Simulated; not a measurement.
# LiAs (singlet): PBE, BLYP, r2SCAN, B97M-V, PBE0, B3LYP, wB97M-V, B2PLYP over vertical spin and charge gaps, def2-QZVPP

How well do these functionals follow the top wave-function level for LiAs (singlet) over vertical spin and charge gaps?

Computed with an electronic-structure code, Gaussian basis. Level: def2-QZVPP, all electrons in the functionals, frozen cores in the correlation of double hybrids and RPA.

Plan: PBE, BLYP, r2SCAN, B97M-V, PBE0, B3LYP, wB97M-V, B2PLYP, at charge 0, singlet; charge 0, triplet; charge 1, doublet.

6 further runs of the same task are left out: 6 set aside as unsound or not needed.

## (1) What is computed

The geometry is a PBE0/def2-TZVP stationary point (not a proven minimum). No spin-orbit coupling is included. The filled d shell of As may be among the frozen orbitals whatever the setting's name suggests; the logs give the count.

2 atoms, charge 0, spin multiplicity 1.

Atoms are counted from 1 here; the program's logs count them from 0.

Bond lengths: As1–Li2 2.395 Å.

No dispersion term is added; B97M-V, wB97M-V hold VV10 nonlocal correlation. B3LYP takes the VWN-RPA correlation.

The geometry shown and the zero of energy belong to the point charge 0, singlet. The yardstick, RCCSD(T), and other wave-function levels (R restricted, U unrestricted, valence and pair active spaces) come from earlier runs.

## (2) PBE, charge 0, singlet

in.yaml

```yaml
crystal:
  periodic: [false, false, false]
  atoms:
    - {symbol: As, position_ang: [0.000000, 0.000000, 0.000000]}
    - {symbol: Li, position_ang: [0.000000, 0.000000, 2.395300]}
basis:
  gaussian: {orbitals: "def2-QZVPP.json"}
magnetization: {spin_polarized: true, initial_magnetization: 0}
hamiltonian: {xc: {name: PBE}}
output: {orbitals: {seedname: orbitals}}
```

The run is started by

```
dft run in.yaml --threads 1 --pin off --events-out ev --progress --plain --max-ram 2393MiB
```

Output:

```text
Functional definition: PBE
  name "PBE"
  cite "Perdew, Burke & Ernzerhof, Phys. Rev. Lett. 77, 3865 (1996) doi:10.1103/PhysRevLett.77.3865"
  parent pbe
  parameter kappa = 0.804
  parameter beta = 0.06672455060314922
  exchange = pbe_x(kappa = kappa, mu = beta*pi^2/3)
  correlation = pbe_c(beta = beta)
654 factors; their error is unknown
mean field evaluation 1: about -61034.0136 eV, gradient 1.3e1 eV
mean field evaluation 2: about -61031.2458 eV, gradient 1.9e1 eV
mean field evaluation 4: about -61035.1498 eV, gradient 5.2e0 eV
mean field evaluation 8: about -61035.0598 eV, gradient 6.6e0 eV
mean field evaluation 16: about -61035.6235 eV, gradient 1.6e0 eV
mean field evaluation 32: about -61035.9933 eV, gradient 4.9e0 eV
mean field evaluation 64: about -61035.7376 eV, gradient 6.0e0 eV
mean field evaluation 96: about -61035.4721 eV, gradient 5.2e-1 eV
mean field evaluation 128: about -61035.9010 eV, gradient 5.1e0 eV
mean field -61036.15810999 eV, -2243.0374387481 hartree, gradient 8.6e-6 eV, S^2 1.006626; 13 other end points of the search recorded, 0 dependent functions left out
reference -61036.15815698 eV, -2243.0374404753 hartree; 18, 18 occupied and 106, 106 virtual orbitals, 654 factors
Total energy: -61036.15815698 eV, -2243.0374404753 hartree
```

Run time: 25 s. Hardware: 1 thread of Arm Neoverse V1, shared host.

From the report: ⟨S²⟩ of the determinant 1.007 (pure singlet: 0.00). The determinant is far from a pure spin state, so its energy mixes those of several spin states (harmless only where they are near-degenerate, as at dissociation).

## (3) PBE, charge 0, triplet

in.yaml: that of step 2 with these lines changed.

```diff
@@ -7,3 +7,3 @@
   gaussian: {orbitals: "def2-QZVPP.json"}
-magnetization: {spin_polarized: true, initial_magnetization: 0}
+magnetization: {spin_polarized: true, initial_magnetization: 2}
 hamiltonian: {xc: {name: PBE}}
```

Same command.

Output:

```text
Functional definition: PBE
  name "PBE"
  cite "Perdew, Burke & Ernzerhof, Phys. Rev. Lett. 77, 3865 (1996) doi:10.1103/PhysRevLett.77.3865"
  parent pbe
  parameter kappa = 0.804
  parameter beta = 0.06672455060314922
  exchange = pbe_x(kappa = kappa, mu = beta*pi^2/3)
  correlation = pbe_c(beta = beta)
654 factors; their error is unknown
mean field evaluation 1: about -61035.3227 eV, gradient 1.2e1 eV
mean field evaluation 2: about -61032.0895 eV, gradient 1.9e1 eV
mean field evaluation 4: about -61036.4431 eV, gradient 1.1e0 eV
mean field evaluation 8: about -61036.4419 eV, gradient 1.6e-1 eV
mean field evaluation 16: about -61035.5306 eV, gradient 5.4e0 eV
mean field evaluation 32: about -61036.4366 eV, gradient 8.3e-1 eV
mean field -61036.44187983 eV, -2243.0478670977 hartree, gradient 1.4e-5 eV, S^2 2.005453; 4 other end points of the search recorded, 0 dependent functions left out
reference -61036.44192749 eV, -2243.0478688489 hartree; 19, 17 occupied and 105, 107 virtual orbitals, 654 factors
Total energy: -61036.44192749 eV, -2243.0478688489 hartree
```

Run time: 6.5 s. Hardware: 1 thread of Arm Neoverse V1, shared host.

From the report: ⟨S²⟩ of the determinant 2.005 (pure triplet: 2.00).

From charge 0, singlet: -6.5 kcal/mol.

## (4) PBE, charge 1, doublet

in.yaml: that of step 3 with these lines changed.

```diff
@@ -7,3 +7,4 @@
   gaussian: {orbitals: "def2-QZVPP.json"}
-magnetization: {spin_polarized: true, initial_magnetization: 2}
+total_charge: 1
+magnetization: {spin_polarized: true, initial_magnetization: 1}
 hamiltonian: {xc: {name: PBE}}
```

Launched as before.

Output (excerpt; [...] marks lines left out):

```text
Functional definition: PBE
  name "PBE"
  cite "Perdew, Burke & Ernzerhof, Phys. Rev. Lett. 77, 3865 (1996) doi:10.1103/PhysRevLett.77.3865"
  parent pbe
[...]
654 factors; their error is unknown
[...]
mean field -61028.98205964 eV, -2242.7737237619 hartree, gradient 3.4e-6 eV, S^2 1.617969; 15 other end points of the search recorded, 0 dependent functions left out
reference -61028.98209565 eV, -2242.7737250852 hartree; 18, 17 occupied and 106, 107 virtual orbitals, 654 factors
Total energy: -61028.98209565 eV, -2242.7737250852 hartree
```

Run time: 24 s. Hardware: 1 thread of Arm Neoverse V1, shared host.

From the report: ⟨S²⟩ of the determinant 1.618 (pure doublet: 0.75). The determinant is far from a pure spin state, so its energy mixes those of several spin states (harmless only where they are near-degenerate, as at dissociation).

From charge 0, singlet: +165.5 kcal/mol.

## (5) BLYP, charge 0, singlet

in.yaml

```yaml
crystal:
  periodic: [false, false, false]
  atoms:
    - {symbol: As, position_ang: [0.000000, 0.000000, 0.000000]}
    - {symbol: Li, position_ang: [0.000000, 0.000000, 2.395300]}
basis:
  gaussian: {orbitals: "def2-QZVPP.json"}
magnetization: {spin_polarized: true, initial_magnetization: 0}
hamiltonian: {xc: {name: BLYP}}
```

Same command.

Output (excerpt; [...] marks lines left out):

```text
Functional definition: BLYP
  name "BLYP"
  cite "Becke, Phys. Rev. A 38, 3098 (1988) doi:10.1103/PhysRevA.38.3098"
  cite "Lee, Yang & Parr, Phys. Rev. B 37, 785 (1988) doi:10.1103/PhysRevB.37.785"
[...]
654 factors; their error is unknown
[...]
mean field -61047.40243743 eV, -2243.4506601600 hartree, gradient 9.6e-6 eV, S^2 1.004436; 14 other end points of the search recorded, 0 dependent functions left out
reference -61047.40269575 eV, -2243.4506696531 hartree; 18, 18 occupied and 106, 106 virtual orbitals, 654 factors
Total energy: -61047.40269575 eV, -2243.4506696531 hartree
```

Wall time 29 s (1 thread of Arm Neoverse V1, shared host).

From the report: ⟨S²⟩ of the determinant 1.004 (pure singlet: 0.00). The determinant is far from a pure spin state, so its energy mixes those of several spin states (harmless only where they are near-degenerate, as at dissociation).

## (6) BLYP, charge 0, triplet

in.yaml: that of step 5 with these lines changed.

```diff
@@ -7,3 +7,3 @@
   gaussian: {orbitals: "def2-QZVPP.json"}
-magnetization: {spin_polarized: true, initial_magnetization: 0}
+magnetization: {spin_polarized: true, initial_magnetization: 2}
 hamiltonian: {xc: {name: BLYP}}
```

Launched as before.

Output (excerpt; [...] marks lines left out):

```text
Functional definition: BLYP
  name "BLYP"
  cite "Becke, Phys. Rev. A 38, 3098 (1988) doi:10.1103/PhysRevA.38.3098"
  cite "Lee, Yang & Parr, Phys. Rev. B 37, 785 (1988) doi:10.1103/PhysRevB.37.785"
[...]
654 factors; their error is unknown
[...]
mean field -61047.61382892 eV, -2243.4584286539 hartree, gradient 3.3e-5 eV, S^2 2.005262; 6 other end points of the search recorded, 0 dependent functions left out
reference -61047.61408699 eV, -2243.4584381378 hartree; 19, 17 occupied and 105, 107 virtual orbitals, 654 factors
Total energy: -61047.61408699 eV, -2243.4584381378 hartree
```

Run time: 12 s. Hardware: 1 thread of Arm Neoverse V1, shared host.

From the report: ⟨S²⟩ of the determinant 2.005 (pure triplet: 2.00).

From charge 0, singlet: -4.9 kcal/mol.

## (7) BLYP, charge 1, doublet

in.yaml: that of step 6 with these lines changed.

```diff
@@ -7,3 +7,4 @@
   gaussian: {orbitals: "def2-QZVPP.json"}
-magnetization: {spin_polarized: true, initial_magnetization: 2}
+total_charge: 1
+magnetization: {spin_polarized: true, initial_magnetization: 1}
 hamiltonian: {xc: {name: BLYP}}
```

Launched as before.

Output (excerpt; [...] marks lines left out):

```text
Functional definition: BLYP
  name "BLYP"
  cite "Becke, Phys. Rev. A 38, 3098 (1988) doi:10.1103/PhysRevA.38.3098"
  cite "Lee, Yang & Parr, Phys. Rev. B 37, 785 (1988) doi:10.1103/PhysRevB.37.785"
[...]
654 factors; their error is unknown
[...]
mean field -61040.30876060 eV, -2243.1899723449 hartree, gradient 1.1e-5 eV, S^2 1.593411; 16 other end points of the search recorded, 0 dependent functions left out
reference -61040.30900908 eV, -2243.1899814762 hartree; 18, 17 occupied and 106, 107 virtual orbitals, 654 factors
Total energy: -61040.30900908 eV, -2243.1899814762 hartree
```

Run time: 27 s. Hardware: 1 thread of Arm Neoverse V1, shared host.

From the report: ⟨S²⟩ of the determinant 1.593 (pure doublet: 0.75). The determinant is far from a pure spin state, so its energy mixes those of several spin states (harmless only where they are near-degenerate, as at dissociation).

From charge 0, singlet: +163.6 kcal/mol.

## (8) r2SCAN, charge 0, singlet

in.yaml

```yaml
crystal:
  periodic: [false, false, false]
  atoms:
    - {symbol: As, position_ang: [0.000000, 0.000000, 0.000000]}
    - {symbol: Li, position_ang: [0.000000, 0.000000, 2.395300]}
basis:
  gaussian: {orbitals: "def2-QZVPP.json"}
magnetization: {spin_polarized: true, initial_magnetization: 0}
hamiltonian: {xc: {name: r2SCAN}}
```

The command is unchanged.

Output (excerpt; [...] marks lines left out):

```text
Functional definition: r2SCAN
  name "r2SCAN"
  cite "Furness, Kaplan, Ning, Perdew & Sun, J. Phys. Chem. Lett. 11, 8208 (2020) doi:10.1021/acs.jpclett.0c02405"
  cite "Furness, Kaplan, Ning, Perdew & Sun, J. Phys. Chem. Lett. 11, 9248 (2020) doi:10.1021/acs.jpclett.0c03077"
  parent r2scan
[...]
654 factors; their error is unknown
[...]
mean field -61045.55481966 eV, -2243.3827614594 hartree, gradient 2.3e-5 eV, S^2 1.014059; 9 other end points of the search recorded, 0 dependent functions left out
reference -61045.55484842 eV, -2243.3827625161 hartree; 18, 18 occupied and 106, 106 virtual orbitals, 654 factors
Total energy: -61045.55484842 eV, -2243.3827625161 hartree
```

It took 52 s on 1 thread of Arm Neoverse V1, shared host; peak memory 0.27 GiB.

From the report: ⟨S²⟩ of the determinant 1.014 (pure singlet: 0.00). The determinant is far from a pure spin state, so its energy mixes those of several spin states (harmless only where they are near-degenerate, as at dissociation).

## (9) r2SCAN, charge 0, triplet

in.yaml: that of step 8 with these lines changed.

```diff
@@ -7,3 +7,3 @@
   gaussian: {orbitals: "def2-QZVPP.json"}
-magnetization: {spin_polarized: true, initial_magnetization: 0}
+magnetization: {spin_polarized: true, initial_magnetization: 2}
 hamiltonian: {xc: {name: r2SCAN}}
```

Same command.

Output (excerpt; [...] marks lines left out):

```text
Functional definition: r2SCAN
  name "r2SCAN"
  cite "Furness, Kaplan, Ning, Perdew & Sun, J. Phys. Chem. Lett. 11, 8208 (2020) doi:10.1021/acs.jpclett.0c02405"
  cite "Furness, Kaplan, Ning, Perdew & Sun, J. Phys. Chem. Lett. 11, 9248 (2020) doi:10.1021/acs.jpclett.0c03077"
  parent r2scan
[...]
654 factors; their error is unknown
[...]
mean field -61045.81036730 eV, -2243.3921526619 hartree, gradient 4.4e-6 eV, S^2 2.007543; 5 other end points of the search recorded, 0 dependent functions left out
reference -61045.81039749 eV, -2243.3921537712 hartree; 19, 17 occupied and 105, 107 virtual orbitals, 654 factors
Total energy: -61045.81039749 eV, -2243.3921537712 hartree
```

Wall time 19 s (1 thread of Arm Neoverse V1, shared host).

From the report: ⟨S²⟩ of the determinant 2.008 (pure triplet: 2.00).

From charge 0, singlet: -5.9 kcal/mol.

## (10) r2SCAN, charge 1, doublet

in.yaml: that of step 9 with these lines changed.

```diff
@@ -7,3 +7,4 @@
   gaussian: {orbitals: "def2-QZVPP.json"}
-magnetization: {spin_polarized: true, initial_magnetization: 2}
+total_charge: 1
+magnetization: {spin_polarized: true, initial_magnetization: 1}
 hamiltonian: {xc: {name: r2SCAN}}
```

Same command.

Output (excerpt; [...] marks lines left out):

```text
Functional definition: r2SCAN
  name "r2SCAN"
  cite "Furness, Kaplan, Ning, Perdew & Sun, J. Phys. Chem. Lett. 11, 8208 (2020) doi:10.1021/acs.jpclett.0c02405"
  cite "Furness, Kaplan, Ning, Perdew & Sun, J. Phys. Chem. Lett. 11, 9248 (2020) doi:10.1021/acs.jpclett.0c03077"
  parent r2scan
[...]
654 factors; their error is unknown
[...]
mean field -61038.45601103 eV, -2243.1218850540 hartree, gradient 9.8e-6 eV, S^2 1.682055; 11 other end points of the search recorded, 0 dependent functions left out
reference -61038.45602405 eV, -2243.1218855325 hartree; 18, 17 occupied and 106, 107 virtual orbitals, 654 factors
Total energy: -61038.45602405 eV, -2243.1218855325 hartree
```

Run time: 49 s. Hardware: 1 thread of Arm Neoverse V1, shared host; peak memory 0.28 GiB.

From the report: ⟨S²⟩ of the determinant 1.682 (pure doublet: 0.75). The determinant is far from a pure spin state, so its energy mixes those of several spin states (harmless only where they are near-degenerate, as at dissociation).

From charge 0, singlet: +163.7 kcal/mol.

## (11) B97M-V, charge 0, singlet

in.yaml

```yaml
crystal:
  periodic: [false, false, false]
  atoms:
    - {symbol: As, position_ang: [0.000000, 0.000000, 0.000000]}
    - {symbol: Li, position_ang: [0.000000, 0.000000, 2.395300]}
basis:
  gaussian: {orbitals: "def2-QZVPP.json"}
magnetization: {spin_polarized: true, initial_magnetization: 0}
hamiltonian: {xc: {name: B97M-V}}
```

Launched as before.

Output (excerpt; [...] marks lines left out):

```text
Functional definition: B97M-V
  name "B97M-V"
  cite "Mardirossian & Head-Gordon, J. Chem. Phys. 142, 074111 (2015) doi:10.1063/1.4907719"
  cite "Becke, J. Chem. Phys. 107, 8554 (1997) doi:10.1063/1.475007"
  cite "Vydrov & Van Voorhis, J. Chem. Phys. 133, 244103 (2010) doi:10.1063/1.3521275"
  # Of w^i u^j: cxij and so on, Table III.
[...]
  gx(w, u) = cx00 + cx01*u + cx02*u^2 + (cx10 + cx11*u)*w
  gss(w, u) = css00 + css02*u^2 + css10*w + (css32*w^3 + css42*w^4)*u^2
  gos(w, u) = cos00 + cos01*u + cos03*u^3 + cos10*w + cos32*w^3*u^2
[...]
      + integral(e_c_pw_mod_opposite_spin*gos(b97_w_opposite, b97_u_opposite)) + vv10(b, c)
654 factors; their error is unknown
[...]
mean field -61035.16106855 eV, -2243.0007981511 hartree, gradient 6.5e-6 eV, S^2 1.009075; 11 other end points of the search recorded, 0 dependent functions left out
reference -61035.16114099 eV, -2243.0008008133 hartree; 18, 18 occupied and 106, 106 virtual orbitals, 654 factors
Total energy: -61035.16114099 eV, -2243.0008008133 hartree
```

Run time: 70 s. Hardware: 1 thread of Arm Neoverse V1, shared host; peak memory 0.33 GiB.

From the report: ⟨S²⟩ of the determinant 1.009 (pure singlet: 0.00). The determinant is far from a pure spin state, so its energy mixes those of several spin states (harmless only where they are near-degenerate, as at dissociation).

## (12) B97M-V, charge 0, triplet

in.yaml: that of step 11 with these lines changed.

```diff
@@ -7,3 +7,3 @@
   gaussian: {orbitals: "def2-QZVPP.json"}
-magnetization: {spin_polarized: true, initial_magnetization: 0}
+magnetization: {spin_polarized: true, initial_magnetization: 2}
 hamiltonian: {xc: {name: B97M-V}}
```

The command is unchanged.

Output (excerpt; [...] marks lines left out):

```text
Functional definition: B97M-V
  name "B97M-V"
  cite "Mardirossian & Head-Gordon, J. Chem. Phys. 142, 074111 (2015) doi:10.1063/1.4907719"
  cite "Becke, J. Chem. Phys. 107, 8554 (1997) doi:10.1063/1.475007"
  cite "Vydrov & Van Voorhis, J. Chem. Phys. 133, 244103 (2010) doi:10.1063/1.3521275"
  # Of w^i u^j: cxij and so on, Table III.
[...]
  gx(w, u) = cx00 + cx01*u + cx02*u^2 + (cx10 + cx11*u)*w
  gss(w, u) = css00 + css02*u^2 + css10*w + (css32*w^3 + css42*w^4)*u^2
  gos(w, u) = cos00 + cos01*u + cos03*u^3 + cos10*w + cos32*w^3*u^2
[...]
      + integral(e_c_pw_mod_opposite_spin*gos(b97_w_opposite, b97_u_opposite)) + vv10(b, c)
654 factors; their error is unknown
[...]
mean field -61035.45830259 eV, -2243.0117213006 hartree, gradient 2.3e-5 eV, S^2 2.008565; 4 other end points of the search recorded, 0 dependent functions left out
reference -61035.45837530 eV, -2243.0117239727 hartree; 19, 17 occupied and 105, 107 virtual orbitals, 654 factors
Total energy: -61035.45837530 eV, -2243.0117239727 hartree
```

Run time: 26 s. Hardware: 1 thread of Arm Neoverse V1, shared host; peak memory 0.3 GiB.

From the report: ⟨S²⟩ of the determinant 2.009 (pure triplet: 2.00).

From charge 0, singlet: -6.9 kcal/mol.

## (13) B97M-V, charge 1, doublet

in.yaml: that of step 12 with these lines changed.

```diff
@@ -7,3 +7,4 @@
   gaussian: {orbitals: "def2-QZVPP.json"}
-magnetization: {spin_polarized: true, initial_magnetization: 2}
+total_charge: 1
+magnetization: {spin_polarized: true, initial_magnetization: 1}
 hamiltonian: {xc: {name: B97M-V}}
```

Launched as before.

Output (excerpt; [...] marks lines left out):

```text
Functional definition: B97M-V
  name "B97M-V"
  cite "Mardirossian & Head-Gordon, J. Chem. Phys. 142, 074111 (2015) doi:10.1063/1.4907719"
  cite "Becke, J. Chem. Phys. 107, 8554 (1997) doi:10.1063/1.475007"
  cite "Vydrov & Van Voorhis, J. Chem. Phys. 133, 244103 (2010) doi:10.1063/1.3521275"
  # Of w^i u^j: cxij and so on, Table III.
[...]
  gx(w, u) = cx00 + cx01*u + cx02*u^2 + (cx10 + cx11*u)*w
  gss(w, u) = css00 + css02*u^2 + css10*w + (css32*w^3 + css42*w^4)*u^2
  gos(w, u) = cos00 + cos01*u + cos03*u^3 + cos10*w + cos32*w^3*u^2
[...]
      + integral(e_c_pw_mod_opposite_spin*gos(b97_w_opposite, b97_u_opposite)) + vv10(b, c)
654 factors; their error is unknown
[...]
mean field -61028.06029238 eV, -2242.7398494398 hartree, gradient 1.2e-5 eV, S^2 1.582795; 15 other end points of the search recorded, 0 dependent functions left out
reference -61028.06034222 eV, -2242.7398512716 hartree; 18, 17 occupied and 106, 107 virtual orbitals, 654 factors
Total energy: -61028.06034222 eV, -2242.7398512716 hartree
```

It took 78 s on 1 thread of Arm Neoverse V1, shared host; peak memory 0.33 GiB.

From the report: ⟨S²⟩ of the determinant 1.583 (pure doublet: 0.75). The determinant is far from a pure spin state, so its energy mixes those of several spin states (harmless only where they are near-degenerate, as at dissociation).

From charge 0, singlet: +163.7 kcal/mol.

## (14) PBE0, charge 0, singlet

in.yaml

```yaml
crystal:
  periodic: [false, false, false]
  atoms:
    - {symbol: As, position_ang: [0.000000, 0.000000, 0.000000]}
    - {symbol: Li, position_ang: [0.000000, 0.000000, 2.395300]}
basis:
  gaussian: {orbitals: "def2-QZVPP.json"}
magnetization: {spin_polarized: true, initial_magnetization: 0}
hamiltonian: {xc: {name: PBE0}}
output: {orbitals: {seedname: orbitals}}
```

The command is unchanged.

Output (excerpt; [...] marks lines left out):

```text
Functional definition: PBE0
  name "PBE0"
  cite "Adamo & Barone, J. Chem. Phys. 110, 6158 (1999) doi:10.1063/1.478522"
  cite "Perdew, Burke & Ernzerhof, Phys. Rev. Lett. 77, 3865 (1996) doi:10.1103/PhysRevLett.77.3865"
  parent pbe
[...]
723 factors; their error is unknown
[...]
mean field -61038.00879003 eV, -2243.1054499852 hartree, gradient 1.6e-5 eV, S^2 1.009644; 6 other end points of the search recorded, 0 dependent functions left out
reference -61038.00882616 eV, -2243.1054513131 hartree; 18, 18 occupied and 106, 106 virtual orbitals, 723 factors
Total energy: -61038.00882616 eV, -2243.1054513131 hartree
```

It took 17 s on 1 thread of Arm Neoverse V1, shared host; peak memory 0.25 GiB.

From the report: ⟨S²⟩ of the determinant 1.010 (pure singlet: 0.00). The determinant is far from a pure spin state, so its energy mixes those of several spin states (harmless only where they are near-degenerate, as at dissociation).

## (15) PBE0, charge 0, triplet

in.yaml: that of step 14 with these lines changed.

```diff
@@ -7,3 +7,3 @@
   gaussian: {orbitals: "def2-QZVPP.json"}
-magnetization: {spin_polarized: true, initial_magnetization: 0}
+magnetization: {spin_polarized: true, initial_magnetization: 2}
 hamiltonian: {xc: {name: PBE0}}
```

Launched as before.

Output:

```text
Functional definition: PBE0
  name "PBE0"
  cite "Adamo & Barone, J. Chem. Phys. 110, 6158 (1999) doi:10.1063/1.478522"
  cite "Perdew, Burke & Ernzerhof, Phys. Rev. Lett. 77, 3865 (1996) doi:10.1103/PhysRevLett.77.3865"
  parent pbe
  parameter a = 0.25
  parameter kappa = 0.804
  parameter beta = 0.06672455060314922
  exchange = (1 - a)*pbe_x(kappa = kappa, mu = beta*pi^2/3) + a*exact_x
  correlation = pbe_c(beta = beta)
723 factors; their error is unknown
mean field evaluation 1: about -61037.4633 eV, gradient 9.3e0 eV
mean field evaluation 2: about -61037.7213 eV, gradient 8.0e0 eV
mean field evaluation 4: about -61038.1776 eV, gradient 3.2e-1 eV
mean field evaluation 8: about -61038.3058 eV, gradient 1.5e-2 eV
mean field evaluation 16: about -61037.8277 eV, gradient 4.1e0 eV
mean field -61038.30583548 eV, -2243.1163662042 hartree, gradient 2.7e-5 eV, S^2 2.005884; 1 other end points of the search recorded, 0 dependent functions left out
reference -61038.30587187 eV, -2243.1163675413 hartree; 19, 17 occupied and 105, 107 virtual orbitals, 723 factors
Total energy: -61038.30587187 eV, -2243.1163675413 hartree
```

It took 4.8 s on 1 thread of Arm Neoverse V1, shared host.

From the report: ⟨S²⟩ of the determinant 2.006 (pure triplet: 2.00).

From charge 0, singlet: -6.9 kcal/mol.

(Continued in part 2 of 2.)
